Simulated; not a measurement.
**CH8GeSi2: a spread of methods and bases**

How do the results and run time of CH8GeSi2 respond when the settings are drawn wide?

The runs use an electronic-structure code, Gaussian basis; the settings change from run to run.

## (1) The relaxed structure

The geometry comes from an earlier relaxation with PBE0-D4 in a triple-zeta def2 set; it is a stationary point, not always the lowest conformer.

SMILES `[SiH3][GeH]1[CH2][SiH2]1`, 12 atoms, charge 0, spin multiplicity 1.

Atoms are counted from 1 here; the program's logs count them from 0.

Bond lengths: Si1–Ge2 2.356 Å, Si1–H5 1.486 Å, Si1–H6 1.487 Å, Si1–H7 1.487 Å, Ge2–C3 2.021 Å, Ge2–Si4 2.305 Å, Ge2–H8 1.533 Å, C3–Si4 1.873 Å, C3–H9 1.087 Å, C3–H10 1.087 Å, Si4–H11 1.482 Å, Si4–H12 1.482 Å. Angles: Ge2–Si1–H5 110.9°, Ge2–Si1–H6 111.7°, Ge2–Si1–H7 107.3°, H5–Si1–H6 108.8°, H5–Si1–H7 109.2°, H6–Si1–H7 109.0°, Si1–Ge2–C3 114.0°, Si1–Ge2–Si4 121.4°, Si1–Ge2–H8 118.6°, C3–Ge2–Si4 50.8°, C3–Ge2–H8 112.2°, Si4–Ge2–H8 118.7°, Ge2–C3–Si4 72.5°, Ge2–C3–H9 115.6°, Ge2–C3–H10 115.1°, Si4–C3–H9 118.2°, Si4–C3–H10 118.2°, H9–C3–H10 111.9° and more.

As a file:

```xyz
12
CH8GeSi2
Si   -1.85436    1.10108    0.60661
Ge    0.28307    0.77525   -0.32980
C     1.34153   -0.71183    0.53822
Si    0.91617   -1.26326   -1.20004
H    -2.75138    1.80099   -0.34930
H    -1.78796    1.89000    1.86590
H    -2.41376   -0.24316    0.90764
H     1.14826    2.00438   -0.63051
H     0.85310   -1.21183    1.37029
H     2.37769   -0.47142    0.76071
H    -0.06885   -2.36178   -1.33768
H     2.03358   -1.36363   -2.16804
```

## (2) r2SCAN50/ANO-RCC-VTZP

This run has unrestricted orbitals, D3(BJ) dispersion, relativity set to none.

The input, in.yaml:

```yaml
crystal:
  periodic: [false, false, false]
  atoms:
    - {symbol: Si, position_ang: [-1.854356, 1.101075, 0.606607]}
    - {symbol: Ge, position_ang: [0.283068, 0.775251, -0.329795]}
    - {symbol: C, position_ang: [1.341534, -0.711832, 0.538216]}
    - {symbol: Si, position_ang: [0.916168, -1.263258, -1.200037]}
    - {symbol: H, position_ang: [-2.751380, 1.800987, -0.349296]}
    - {symbol: H, position_ang: [-1.787964, 1.890002, 1.865904]}
    - {symbol: H, position_ang: [-2.413764, -0.243157, 0.907636]}
    - {symbol: H, position_ang: [1.148264, 2.004384, -0.630514]}
    - {symbol: H, position_ang: [0.853104, -1.211831, 1.370291]}
    - {symbol: H, position_ang: [2.377693, -0.471416, 0.760711]}
    - {symbol: H, position_ang: [-0.068848, -2.361776, -1.337678]}
    - {symbol: H, position_ang: [2.033581, -1.363628, -2.168043]}
basis:
  gaussian: {orbitals: ANO-RCC-VTZP}
magnetization: {spin_polarized: true, initial_magnetization: 0}
hamiltonian: {xc: {name: r2SCAN50}, dispersion: d3bj, pseudopotentials: {relativity: none}}
```

Launch:

```
> dft run in.yaml --threads 4 --pin off --events-out ev --progress --plain --max-ram 10444MiB
```

The program printed:

```text
Warning: the engine holds no damping parameters fitted to this dispersion correction and functional, so the run takes those fitted to r2scan50 beside the three-body term, which d3bj leaves out (hamiltonian.dispersion, under Limitations)
Functional definition: r2SCAN50
  name "r2SCAN50"
  cite "Bursch, Neugebauer, Ehlert & Grimme, J. Chem. Phys. 156, 134105 (2022) doi:10.1063/5.0086040"
  cite "Furness, Kaplan, Ning, Perdew & Sun, J. Phys. Chem. Lett. 11, 8208 (2020) doi:10.1021/acs.jpclett.0c02405"
  cite "Furness, Kaplan, Ning, Perdew & Sun, J. Phys. Chem. Lett. 11, 9248 (2020) doi:10.1021/acs.jpclett.0c03077"
  parent r2scan
  parameter a = 0.5
  parameter k0 = 0.174
  parameter k1 = 0.065
  parameter a1 = 4.9479
  exchange = (1 - a)*r2scan_x(k0 = k0, k1 = k1, a1 = a1) + a*exact_x
  correlation = r2scan_c
2053 factors; their error is unknown
mean field evaluation 1: about -73067.3066 eV, gradient 3.0e1 eV
mean field evaluation 2: about -73066.2802 eV, gradient 3.2e1 eV
mean field evaluation 4: about -73071.5478 eV, gradient 9.4e-1 eV
mean field evaluation 8: about -73072.3301 eV, gradient 2.8e-1 eV
mean field evaluation 16: about -73072.3302 eV, gradient 1.5e-5 eV
mean field -73072.33017296 eV, -2685.3586036521 hartree, gradient 1.5e-5 eV, S^2 0.000000; 0 other end points of the search recorded, 0 dependent functions left out
reference -73072.33018863 eV, -2685.3586042279 hartree; 37, 37 occupied and 216, 216 virtual orbitals, 2053 factors
WARN: the results are in doubt because the basis set is contracted for relativity, which is off
Total energy: -73072.44754189 eV, -2685.3629168806 hartree
In doubt: the basis set is contracted for relativity, which is off
```

Run time: 15 s. Hardware: 4 threads of Intel Xeon Platinum 8488C, shared host; peak memory 1.5 GiB.

⟨S²⟩ 0.000. The log holds a warning on this run.

## (3) B2PLYP/cc-pVDZ

This run has density fitting with def2-universal-jkfit.

Changes to in.yaml since step 2:

```diff
@@ -16,4 +16,3 @@
 basis:
-  gaussian: {orbitals: ANO-RCC-VTZP}
-magnetization: {spin_polarized: true, initial_magnetization: 0}
-hamiltonian: {xc: {name: r2SCAN50}, dispersion: d3bj, pseudopotentials: {relativity: none}}
+  gaussian: {orbitals: cc-pVDZ, fitting: {mean_field: def2-universal-jkfit}}
+hamiltonian: {xc: {name: B2PLYP}}
```

The command is unchanged.

The program printed, cut to the lines that bear on the results:

```text
Functional definition: B2PLYP
  name "B2PLYP"
  cite "Grimme, J. Chem. Phys. 124, 034108 (2006) doi:10.1063/1.2148954"
  cite "Becke, Phys. Rev. A 38, 3098 (1988) doi:10.1103/PhysRevA.38.3098"
  cite "Lee, Yang & Parr, Phys. Rev. B 37, 785 (1988) doi:10.1103/PhysRevB.37.785"
[...]
741 factors; integrals over basis functions are off by at most 3.4e-1 eV
[...]
mean field -73414.73064893 eV, -2697.9415890564 hartree, gradient 2.6e-6 eV, S^2 0.000000; 0 other end points of the search recorded, 0 dependent functions left out
20 core orbitals not correlated: weight in the atoms' cores, before any rotation towards them, 1.000 or more for the frozen orbitals, at most 0.000 for the correlated occupied ones
reference -73414.73085160 eV, -2697.9415965043 hartree; 17, 17 occupied and 80, 80 virtual orbitals, 741 factors
second order -15.78182461 eV of doubles, -0.00000000 eV of singles
Total energy: -73418.99194424 eV, -2698.0981887708 hartree
```

Run time: 1.4 s. Hardware: 4 threads of Intel Xeon Platinum 8488C, shared host.

## (4) r2SCAN/def2-SVP

Set apart from the defaults: atoms shaken by 0.03 Å, a point charge of -1.00 e beside it, rVV10 dispersion, relativity set to none.

The input, in.yaml:

```yaml
crystal:
  periodic: [false, false, false]
  atoms:
    - {symbol: Si, position_ang: [-1.876420, 1.081280, 0.589996]}
    - {symbol: Ge, position_ang: [0.242850, 0.755745, -0.356230]}
    - {symbol: C, position_ang: [1.320597, -0.688245, 0.521405]}
    - {symbol: Si, position_ang: [0.897746, -1.244129, -1.176377]}
    - {symbol: H, position_ang: [-2.701114, 1.789655, -0.338354]}
    - {symbol: H, position_ang: [-1.768071, 1.925715, 1.818857]}
    - {symbol: H, position_ang: [-2.459682, -0.270486, 0.921216]}
    - {symbol: H, position_ang: [1.133492, 1.999307, -0.637929]}
    - {symbol: H, position_ang: [0.845911, -1.200697, 1.314003]}
    - {symbol: H, position_ang: [2.337104, -0.443304, 0.803985]}
    - {symbol: H, position_ang: [-0.049486, -2.348523, -1.337951]}
    - {symbol: H, position_ang: [2.024284, -1.360833, -2.166803]}
basis:
  gaussian: {orbitals: def2-SVP, point_charges: [{charge: -1.00, position_ang: [6.975, 0.512, -0.904]}]}
hamiltonian: {xc: {name: r2SCAN}, dispersion: rvv10, pseudopotentials: {relativity: none}}
output: {forces: true}
```

The command is unchanged.

The program printed, cut to the lines that bear on the results:

```text
Functional definition: r2SCAN+rVV10
  name "r2SCAN+rVV10"
  cite "Furness, Kaplan, Ning, Perdew & Sun, J. Phys. Chem. Lett. 11, 8208 (2020) doi:10.1021/acs.jpclett.0c02405"
  cite "Furness, Kaplan, Ning, Perdew & Sun, J. Phys. Chem. Lett. 11, 9248 (2020) doi:10.1021/acs.jpclett.0c03077"
  cite "Vydrov & Van Voorhis, J. Chem. Phys. 133, 244103 (2010) doi:10.1063/1.3521275"
  cite "Sabatini, Gorni & de Gironcoli, Phys. Rev. B 87, 041108(R) (2013) doi:10.1103/PhysRevB.87.041108"
  cite "Ning et al., Phys. Rev. B 106, 075422 (2022) doi:10.1103/PhysRevB.106.075422"
  parent "r2scan"
[...]
1365 factors; their error is unknown
[...]
mean field -73421.55067168 eV, -2698.1922202699 hartree, gradient 4.9e-5 eV, S^2 0.000000; 0 other end points of the search recorded, 0 dependent functions left out
[...]
Atom 2 at     1.320597    -0.688245     0.521405 Å, force     0.324551     0.484211    -0.262374 eV/Å
Atom 3 at     0.897746    -1.244129    -1.176377 Å, force     0.941149    -0.504491    -1.273319 eV/Å
Atom 4 at    -2.701114     1.789655    -0.338354 Å, force    -0.921081     0.565591    -0.840379 eV/Å
Atom 5 at    -1.768071     1.925715     1.818857 Å, force    -0.100123    -0.067825     0.119560 eV/Å
Atom 6 at    -2.459682    -0.270486     0.921216 Å, force     0.017953     0.252812    -0.025439 eV/Å
Atom 7 at     1.133492     1.999307    -0.637929 Å, force    -0.304841    -0.295587     0.047618 eV/Å
Atom 8 at     0.845911    -1.200697     1.314003 Å, force    -0.848035    -0.718871     1.242533 eV/Å
Atom 9 at     2.337104    -0.443304     0.803985 Å, force     0.575198     0.199021    -0.112807 eV/Å
Atom 10 at    -0.049486    -2.348523    -1.337951 Å, force    -0.428607    -0.380262     0.061924 eV/Å
Atom 11 at     2.024284    -1.360833    -2.166803 Å, force    -0.250435     0.100062     0.155113 eV/Å
Dipole moment:     0.280976    -0.052723     0.032200 e Å
```

Wall time 2.6 s (4 threads of Intel Xeon Platinum 8488C, shared host).

Largest force 1.667 eV/Å, dipole 1.38 D.

## (5) PBE/def2-SVPD

This run has atoms shaken by 0.03 Å, D3(BJ) with three-body dispersion, the search for lower states set to off.

The input, in.yaml:

```yaml
crystal:
  periodic: [false, false, false]
  atoms:
    - {symbol: Si, position_ang: [-1.861509, 1.102899, 0.585819]}
    - {symbol: Ge, position_ang: [0.278173, 0.792099, -0.302278]}
    - {symbol: C, position_ang: [1.293247, -0.706518, 0.580188]}
    - {symbol: Si, position_ang: [0.899765, -1.285622, -1.192557]}
    - {symbol: H, position_ang: [-2.717340, 1.781687, -0.343613]}
    - {symbol: H, position_ang: [-1.804553, 1.874476, 1.877645]}
    - {symbol: H, position_ang: [-2.436891, -0.242840, 0.861343]}
    - {symbol: H, position_ang: [1.145837, 2.006792, -0.605301]}
    - {symbol: H, position_ang: [0.886380, -1.129422, 1.401545]}
    - {symbol: H, position_ang: [2.314440, -0.543533, 0.793040]}
    - {symbol: H, position_ang: [-0.105599, -2.330408, -1.359424]}
    - {symbol: H, position_ang: [2.013951, -1.362871, -2.233521]}
basis:
  gaussian: {orbitals: def2-SVPD}
hamiltonian: {xc: {name: PBE}, dispersion: d3bjatm}
scf: {lower_state_search: off}
```

Same command.

The program printed, cut to the lines that bear on the results:

```text
Functional definition: PBE
  name "PBE"
  cite "Perdew, Burke & Ernzerhof, Phys. Rev. Lett. 77, 3865 (1996) doi:10.1103/PhysRevLett.77.3865"
  parent pbe
[...]
1546 factors; their error is unknown
[...]
mean field -73408.24931647 eV, -2697.7034044816 hartree, gradient 3.0e-6 eV, S^2 0.000000; 0 other end points of the search recorded, 0 dependent functions left out
reference -73408.24936968 eV, -2697.7034064373 hartree; 37, 37 occupied and 133, 133 virtual orbitals, 1546 factors
Total energy: -73408.53956336 eV, -2697.7140708581 hartree
Checks for a lower state left out: stability, starts, cluster_reference, orbital_swaps, neighbouring_geometries, increment
```

Run time: 0.9 s. Hardware: 4 threads of Intel Xeon Platinum 8488C, shared host; peak memory 0.25 GiB.

## (6) revPBE0/aug-pcseg-2

Set apart from the defaults: charge +1, multiplicity 2, restricted open-shell orbitals, D4 dispersion, high accuracy.

The input, in.yaml:

```yaml
crystal:
  periodic: [false, false, false]
  atoms:
    - {symbol: Si, position_ang: [-1.854356, 1.101075, 0.606607]}
    - {symbol: Ge, position_ang: [0.283068, 0.775251, -0.329795]}
    - {symbol: C, position_ang: [1.341534, -0.711832, 0.538216]}
    - {symbol: Si, position_ang: [0.916168, -1.263258, -1.200037]}
    - {symbol: H, position_ang: [-2.751380, 1.800987, -0.349296]}
    - {symbol: H, position_ang: [-1.787964, 1.890002, 1.865904]}
    - {symbol: H, position_ang: [-2.413764, -0.243157, 0.907636]}
    - {symbol: H, position_ang: [1.148264, 2.004384, -0.630514]}
    - {symbol: H, position_ang: [0.853104, -1.211831, 1.370291]}
    - {symbol: H, position_ang: [2.377693, -0.471416, 0.760711]}
    - {symbol: H, position_ang: [-0.068848, -2.361776, -1.337678]}
    - {symbol: H, position_ang: [2.033581, -1.363628, -2.168043]}
basis:
  gaussian: {orbitals: aug-pcseg-2}
total_charge: 1
magnetization: {spin_polarized: false, initial_magnetization: 1}
hamiltonian: {xc: {name: revPBE0}, dispersion: d4}
accuracy: high
```

Same command.

The program printed, cut to the lines that bear on the results:

```text
Functional definition: revPBE0
  name "revPBE0"
  cite "Zhang & Yang, Phys. Rev. Lett. 80, 890 (1998) doi:10.1103/PhysRevLett.80.890"
  cite "Adamo & Barone, J. Chem. Phys. 110, 6158 (1999) doi:10.1063/1.478522"
  cite "Perdew, Burke & Ernzerhof, Phys. Rev. Lett. 77, 3865 (1996) doi:10.1103/PhysRevLett.77.3865"
[...]
5785 factors; integrals over basis functions are off by at most 4.5e-9 eV
[...]
mean field -73426.59832336 eV, -2698.3777180477 hartree, gradient 4.8e-8 eV, S^2 0.750000; 3 other end points of the search recorded, 0 dependent functions left out
reference -73426.59833257 eV, -2698.3777183861 hartree; 37, 36 occupied and 352, 353 virtual orbitals, 5785 factors
Total energy: -73427.18295135 eV, -2698.3992027301 hartree
```

It took 54 s on 4 threads of Intel Xeon Platinum 8488C, shared host; peak memory 6 GiB.

[end of part 1 of 2]
